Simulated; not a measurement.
**H₆O₄SiSn: single points with varied inputs**

Aim: run H₆O₄SiSn under a spread of inputs, and see what each costs and gives.

The runs use an electronic-structure code, Gaussian basis; the settings change from run to run.

2 further runs of the same task are left out: 2 for a known fault of the program. Runs told in other sessions of the task aren't counted.

### Step 1. The relaxed structure

The structure was relaxed beforehand with PBE0-D4 in a triple-zeta def2 set. Sn takes a core potential in def2 sets; no spin-orbit term is included.

SMILES `O[Si](O)(O)[O][SnH3]`, 12 atoms, charge 0, spin multiplicity 1.

Atoms are counted from 1 here; the program's logs count them from 0.

Bond lengths: O1–Si2 1.634 Å, O1–H7 0.958 Å, Si2–O3 1.640 Å, Si2–O4 1.637 Å, Si2–O5 1.611 Å, O3–H8 0.958 Å, O4–H9 0.958 Å, O5–Sn6 1.975 Å, Sn6–H10 1.703 Å, Sn6–H11 1.701 Å, Sn6–H12 1.702 Å. Angles: Si2–O1–H7 116.1°, O1–Si2–O3 106.3°, O1–Si2–O4 105.6°, O1–Si2–O5 115.7°, O3–Si2–O4 114.4°, O3–Si2–O5 105.4°, O4–Si2–O5 109.6°, Si2–O3–H8 116.9°, Si2–O4–H9 116.0°, Si2–O5–Sn6 128.6°, O5–Sn6–H10 102.9°, O5–Sn6–H11 107.8°, O5–Sn6–H12 106.6°, H10–Sn6–H11 112.8°, H10–Sn6–H12 112.5°, H11–Sn6–H12 113.4°.

As a file:

```xyz
12

O    -1.8996   -0.9024   -0.7382
Si   -0.9084   -0.1837    0.3444
O     0.0236   -1.3756    0.9759
O    -1.8943    0.5497    1.4264
O     0.1257    0.8931   -0.2619
Sn    1.9876    0.6120   -0.8574
H    -2.7136   -0.4378   -0.9365
H    -0.4100   -2.2068    1.1722
H    -1.5085    1.2718    1.9237
H     2.3109    2.0154   -1.7656
H     2.0238   -0.8048   -1.7987
H     2.9398    0.5137    0.5495
```

### Step 2. LC-wPBE/x2c-TZVPPall

Set apart from the defaults: the search for lower states set to full.

in.yaml

```yaml
crystal:
  periodic: [false, false, false]
  atoms:
    - {symbol: O, position_ang: [-1.899602, -0.902369, -0.738154]}
    - {symbol: Si, position_ang: [-0.908449, -0.183710, 0.344376]}
    - {symbol: O, position_ang: [0.023632, -1.375557, 0.975851]}
    - {symbol: O, position_ang: [-1.894296, 0.549686, 1.426430]}
    - {symbol: O, position_ang: [0.125725, 0.893145, -0.261929]}
    - {symbol: Sn, position_ang: [1.987588, 0.612025, -0.857419]}
    - {symbol: H, position_ang: [-2.713572, -0.437755, -0.936492]}
    - {symbol: H, position_ang: [-0.409986, -2.206791, 1.172224]}
    - {symbol: H, position_ang: [-1.508520, 1.271783, 1.923743]}
    - {symbol: H, position_ang: [2.310879, 2.015443, -1.765638]}
    - {symbol: H, position_ang: [2.023830, -0.804769, -1.798679]}
    - {symbol: H, position_ang: [2.939770, 0.513668, 0.549486]}
basis:
  gaussian: {orbitals: x2c-TZVPPall}
hamiltonian: {xc: {name: LC-wPBE}}
scf: {lower_state_search: full}
output: {forces: true}
```

On the command line:

```bash
$ dft run in.yaml --threads 4 --pin off --events-out ev --progress --plain --max-ram 11315MiB
```

Standard output:

```text
Functional definition: LC-wPBE
  name "LC-wPBE"
  cite "Vydrov & Scuseria, J. Chem. Phys. 125, 234109 (2006) doi:10.1063/1.2409292"
  cite "Heyd & Scuseria, J. Chem. Phys. 120, 7274 (2004) doi:10.1063/1.1668634"
  cite "Ernzerhof & Perdew, J. Chem. Phys. 109, 3313 (1998) doi:10.1063/1.476928"
  cite "Perdew, Burke & Ernzerhof, Phys. Rev. Lett. 77, 3865 (1996) doi:10.1103/PhysRevLett.77.3865"
  parent pbe
  parameter omega = 0.4/bohr
  exchange = pbe_x_sr(omega) + exact_x_lr(omega)
  correlation = pbe_c
1828 factors; their error is unknown
514 factors; integrals over basis functions are off by at most 2.3e-5 eV
mean field evaluation 1: about -184239.7023 eV, gradient 8.9e1 eV
mean field evaluation 2: about -184238.8572 eV, gradient 9.4e1 eV
mean field evaluation 4: about -184251.7375 eV, gradient 4.3e0 eV
mean field evaluation 8: about -184251.7607 eV, gradient 9.7e-2 eV
mean field evaluation 16: about -184251.7335 eV, gradient 4.1e-4 eV
mean field -184251.73352291 eV, -6771.1263166564 hartree, gradient 5.0e-5 eV, S^2 0.000000; 0 other end points of the search recorded, 0 dependent functions left out
the calculation of the forces begins
reference -184251.73352292 eV, -6771.1263166567 hartree; 51, 51 occupied and 259, 259 virtual orbitals, 1828 factors
Total energy: -184251.73352292 eV, -6771.1263166567 hartree
Relativity: scalar
Atom 0 at    -1.899602    -0.902369    -0.738154 Å, force    -0.059644     0.084280     0.013655 eV/Å
Atom 1 at    -0.908449    -0.183710     0.344376 Å, force     0.043646     0.047932    -0.050405 eV/Å
Atom 2 at     0.023632    -1.375557     0.975851 Å, force    -0.077568    -0.060840     0.017217 eV/Å
Atom 3 at    -1.894296     0.549686     1.426430 Å, force     0.087943     0.048149     0.022716 eV/Å
Atom 4 at     0.125725     0.893145    -0.261929 Å, force     0.074343    -0.093820    -0.007856 eV/Å
Atom 5 at     1.987588     0.612025    -0.857419 Å, force    -0.013128     0.024152     0.005883 eV/Å
Atom 6 at    -2.713572    -0.437755    -0.936492 Å, force     0.056358    -0.061022     0.001274 eV/Å
Atom 7 at    -0.409986    -2.206791     1.172224 Å, force     0.058858     0.054153    -0.008949 eV/Å
Atom 8 at    -1.508520     1.271783     1.923743 Å, force    -0.057009    -0.052551    -0.029143 eV/Å
Atom 9 at     2.310879     2.015443    -1.765638 Å, force    -0.018852    -0.146189     0.087197 eV/Å
Atom 10 at     2.023830    -0.804769    -1.798679 Å, force    -0.001836     0.147215     0.097597 eV/Å
Atom 11 at     2.939770     0.513668     0.549486 Å, force    -0.093110     0.008540    -0.149186 eV/Å
Dipole moment:     0.185816     0.090445     0.002374 e Å
```

Wall time 8.5 s (4 threads of Arm Neoverse V1, shared host); peak memory 0.84 GiB.

Largest force 0.177 eV/Å, dipole 0.99 D.

### Step 3. B97/STO-3G

This run has atoms shaken by 0.03 Å, a point charge of 2.00 e beside it.

in.yaml

```yaml
crystal:
  periodic: [false, false, false]
  atoms:
    - {symbol: O, position_ang: [-1.912247, -0.877550, -0.756463]}
    - {symbol: Si, position_ang: [-0.885286, -0.193626, 0.303775]}
    - {symbol: O, position_ang: [0.023682, -1.392670, 0.937212]}
    - {symbol: O, position_ang: [-1.918294, 0.523144, 1.427192]}
    - {symbol: O, position_ang: [0.110932, 0.927879, -0.286772]}
    - {symbol: Sn, position_ang: [1.977601, 0.604382, -0.834379]}
    - {symbol: H, position_ang: [-2.675929, -0.432669, -0.920277]}
    - {symbol: H, position_ang: [-0.444203, -2.236847, 1.156855]}
    - {symbol: H, position_ang: [-1.487591, 1.266510, 1.893066]}
    - {symbol: H, position_ang: [2.313705, 2.047159, -1.756366]}
    - {symbol: H, position_ang: [2.032526, -0.807688, -1.746452]}
    - {symbol: H, position_ang: [2.902583, 0.519467, 0.532879]}
basis:
  gaussian: {orbitals: STO-3G, point_charges: [{charge: 2.00, position_ang: [6.859, 0.817, -0.562]}]}
hamiltonian: {xc: {name: B97}}
output: {forces: true}
```

Same command.

Standard output:

```text
Functional definition: B97
  name "B97"
  cite "Becke, J. Chem. Phys. 107, 8554 (1997) doi:10.1063/1.475007"
  parameter cx = 0.1943
  parameter cx0 = 0.8094
  parameter cx1 = 0.5073
  parameter cx2 = 0.7481
  parameter css0 = 0.1737
  parameter css1 = 2.3487
  parameter css2 = -2.4868
  parameter cos0 = 0.9454
  parameter cos1 = 0.7471
  parameter cos2 = -4.5961
  exchange = spin_sum(e_x_unif_s*poly(b97_u_x, cx0, cx1, cx2)) + cx*exact_x
  correlation = spin_sum(e_c_pw_same_spin*poly(b97_u_same, css0, css1, css2))
      + integral(e_c_pw_opposite_spin*poly(b97_u_opposite, cos0, cos1, cos2))
837 factors; integrals over basis functions are off by at most 4.1e-5 eV
mean field evaluation 1: about -178272.8996 eV, gradient 3.8e1 eV
mean field evaluation 2: about -178273.7190 eV, gradient 3.6e1 eV
mean field evaluation 4: about -178277.7667 eV, gradient 1.4e0 eV
mean field evaluation 8: about -178277.6965 eV, gradient 3.4e-2 eV
mean field -178277.69651013 eV, -6551.5845057843 hartree, gradient 2.2e-5 eV, S^2 0.000000; 0 other end points of the search recorded, 0 dependent functions left out
the calculation of the forces begins
reference -178277.69652898 eV, -6551.5845064772 hartree; 51, 51 occupied and 11, 11 virtual orbitals, 837 factors
Total energy: -178277.69652898 eV, -6551.5845064772 hartree
Atom 0 at    -1.912247    -0.877550    -0.756463 Å, force     6.159062    -4.899946     0.096940 eV/Å
Atom 1 at    -0.885286    -0.193626     0.303775 Å, force    -2.624534     0.047554     1.417181 eV/Å
Atom 2 at     0.023682    -1.392670     0.937212 Å, force     2.542120    -0.175516     0.277194 eV/Å
Atom 3 at    -1.918294     0.523144     1.427192 Å, force    -1.235272    -1.461678    -0.852599 eV/Å
Atom 4 at     0.110932     0.927879    -0.286772 Å, force     2.375289     1.434177    -0.942269 eV/Å
Atom 5 at     1.977601     0.604382    -0.834379 Å, force    -1.833985     0.458798    -0.458126 eV/Å
Atom 6 at    -2.675929    -0.432669    -0.920277 Å, force    -6.610583     4.130681    -1.173549 eV/Å
Atom 7 at    -0.444203    -2.236847     1.156855 Å, force    -0.874069    -0.544729    -0.002405 eV/Å
Atom 8 at    -1.487591     1.266510     1.893066 Å, force     1.187248     1.611814     0.904977 eV/Å
Atom 9 at     2.313705     2.047159    -1.756366 Å, force     0.135342    -1.287280     0.782467 eV/Å
Atom 10 at     2.032526    -0.807688    -1.746452 Å, force     0.424385     0.631745     0.318583 eV/Å
Atom 11 at     2.902583     0.519467     0.532879 Å, force     0.368876     0.055005    -0.414457 eV/Å
Dipole moment:    -0.188625     0.039550     0.018180 e Å
```

It took 2.9 s on 4 threads of Arm Neoverse V1, shared host; peak memory 0.52 GiB.

Largest force 7.883 eV/Å, dipole 0.93 D.

### Step 4. MP2/x2c-TZVPPall

Options: high accuracy.

in.yaml

```yaml
crystal:
  periodic: [false, false, false]
  atoms:
    - {symbol: O, position_ang: [-1.899602, -0.902369, -0.738154]}
    - {symbol: Si, position_ang: [-0.908449, -0.183710, 0.344376]}
    - {symbol: O, position_ang: [0.023632, -1.375557, 0.975851]}
    - {symbol: O, position_ang: [-1.894296, 0.549686, 1.426430]}
    - {symbol: O, position_ang: [0.125725, 0.893145, -0.261929]}
    - {symbol: Sn, position_ang: [1.987588, 0.612025, -0.857419]}
    - {symbol: H, position_ang: [-2.713572, -0.437755, -0.936492]}
    - {symbol: H, position_ang: [-0.409986, -2.206791, 1.172224]}
    - {symbol: H, position_ang: [-1.508520, 1.271783, 1.923743]}
    - {symbol: H, position_ang: [2.310879, 2.015443, -1.765638]}
    - {symbol: H, position_ang: [2.023830, -0.804769, -1.798679]}
    - {symbol: H, position_ang: [2.939770, 0.513668, 0.549486]}
basis:
  gaussian: {orbitals: x2c-TZVPPall}
hamiltonian: {xc: {name: HF}}
correlation: {method: mp2}
accuracy: high
output: {forces: true}
```

Same command.

Standard output:

```text
Functional definition: HF
  name "HF"
  cite "Fock, Z. Phys. 61, 126 (1930) doi:10.1007/BF01340294"
  parent pbe
  exchange = exact_x
  correlation = 0
5525 factors; integrals over basis functions are off by at most 2.2e-8 eV
mean field evaluation 1: about -184131.4856 eV, gradient 6.4e1 eV
mean field evaluation 2: about -184131.7200 eV, gradient 6.5e1 eV
mean field evaluation 4: about -184138.7218 eV, gradient 4.1e0 eV
mean field evaluation 8: about -184138.7980 eV, gradient 3.5e-1 eV
mean field evaluation 16: about -184138.7987 eV, gradient 4.7e-8 eV
mean field -184138.79865022 eV, -6766.9760366349 hartree, gradient 4.7e-8 eV, S^2 0.000000; 0 other end points of the search recorded, 0 dependent functions left out
27 core orbitals not correlated: weight in the atoms' cores, before any rotation towards them, 1.000 or more for the frozen orbitals, at most 0.000 for the correlated occupied ones
reference -184138.79865022 eV, -6766.9760366349 hartree; 24, 24 occupied and 259, 259 virtual orbitals, 5525 factors
second order -38.65066138 eV of doubles, -0.00000000 eV of singles
the calculation of the forces begins
Total energy: -184177.44931159 eV, -6768.3964222421 hartree
Relativity: scalar
Atom 0 at    -1.899602    -0.902369    -0.738154 Å, force    -0.129149    -0.106639    -0.123798 eV/Å
Atom 1 at    -0.908449    -0.183710     0.344376 Å, force    -0.061222     0.005242     0.032901 eV/Å
Atom 2 at     0.023632    -1.375557     0.975851 Å, force     0.150332    -0.144867     0.057946 eV/Å
Atom 3 at    -1.894296     0.549686     1.426430 Å, force    -0.141749     0.087613     0.133186 eV/Å
Atom 4 at     0.125725     0.893145    -0.261929 Å, force     0.215423     0.172505    -0.111199 eV/Å
Atom 5 at     1.987588     0.612025    -0.857419 Å, force     0.202608    -0.026856    -0.065677 eV/Å
Atom 6 at    -2.713572    -0.437755    -0.936492 Å, force     0.028958     0.005947     0.013980 eV/Å
Atom 7 at    -0.409986    -2.206791     1.172224 Å, force    -0.018195     0.017882    -0.004854 eV/Å
Atom 8 at    -1.508520     1.271783     1.923743 Å, force     0.010233    -0.026312    -0.020893 eV/Å
Atom 9 at     2.310879     2.015443    -1.765638 Å, force    -0.063603    -0.286286     0.184342 eV/Å
Atom 10 at     2.023830    -0.804769    -1.798679 Å, force    -0.004292     0.284448     0.189482 eV/Å
Atom 11 at     2.939770     0.513668     0.549486 Å, force    -0.189345     0.017323    -0.285414 eV/Å
Dipole moment:     0.190770     0.092590    -0.002807 e Å
```

Run time: 1.8 min. Hardware: 4 threads of Arm Neoverse V1, shared host; peak memory 3.4 GiB.

Largest force 0.346 eV/Å, dipole 1.02 D.

### Step 5. RPA/def2-TZVP

This run has a grid of angular degree 47, finite nuclei.

Edit in.yaml of step 4 so:

```diff
@@ -16,6 +16,4 @@
 basis:
-  gaussian: {orbitals: x2c-TZVPPall}
+  gaussian: {orbitals: def2-TZVP, final_grid: {core_spheres: 20, valence_spheres: 16, degree: 47}, nuclear_model: gaussian}
 hamiltonian: {xc: {name: HF}}
-correlation: {method: mp2}
-accuracy: high
-output: {forces: true}
+correlation: {method: rpa}
```

The command is unchanged.

Standard output:

```text
Functional definition: HF
  name "HF"
  cite "Fock, Z. Phys. 61, 126 (1930) doi:10.1007/BF01340294"
  parent pbe
  exchange = exact_x
  correlation = 0
1807 factors; integrals over basis functions are off by at most 1.2e-3 eV
mean field evaluation 1: about -21914.4087 eV, gradient 6.4e1 eV
mean field evaluation 2: about -21914.7068 eV, gradient 6.5e1 eV
mean field evaluation 4: about -21921.7732 eV, gradient 4.1e0 eV
mean field evaluation 8: about -21921.8467 eV, gradient 5.5e-1 eV
mean field -21921.84731475 eV, -805.6130296553 hartree, gradient 2.6e-6 eV, S^2 0.000000; 0 other end points of the search recorded, 0 dependent functions left out
13 core orbitals not correlated: weight in the atoms' cores, before any rotation towards them, 1.000 or more for the frozen orbitals, at most 0.000 for the correlated occupied ones
reference -21921.84731475 eV, -805.6130296553 hartree; 24, 24 occupied and 210, 210 virtual orbitals, 1807 factors
Total energy: -21964.00486288 eV, -807.1622909735 hartree
```

It took 7.5 s on 4 threads of Arm Neoverse V1, shared host; peak memory 0.72 GiB.

(Part 1 of 2 ends here.)
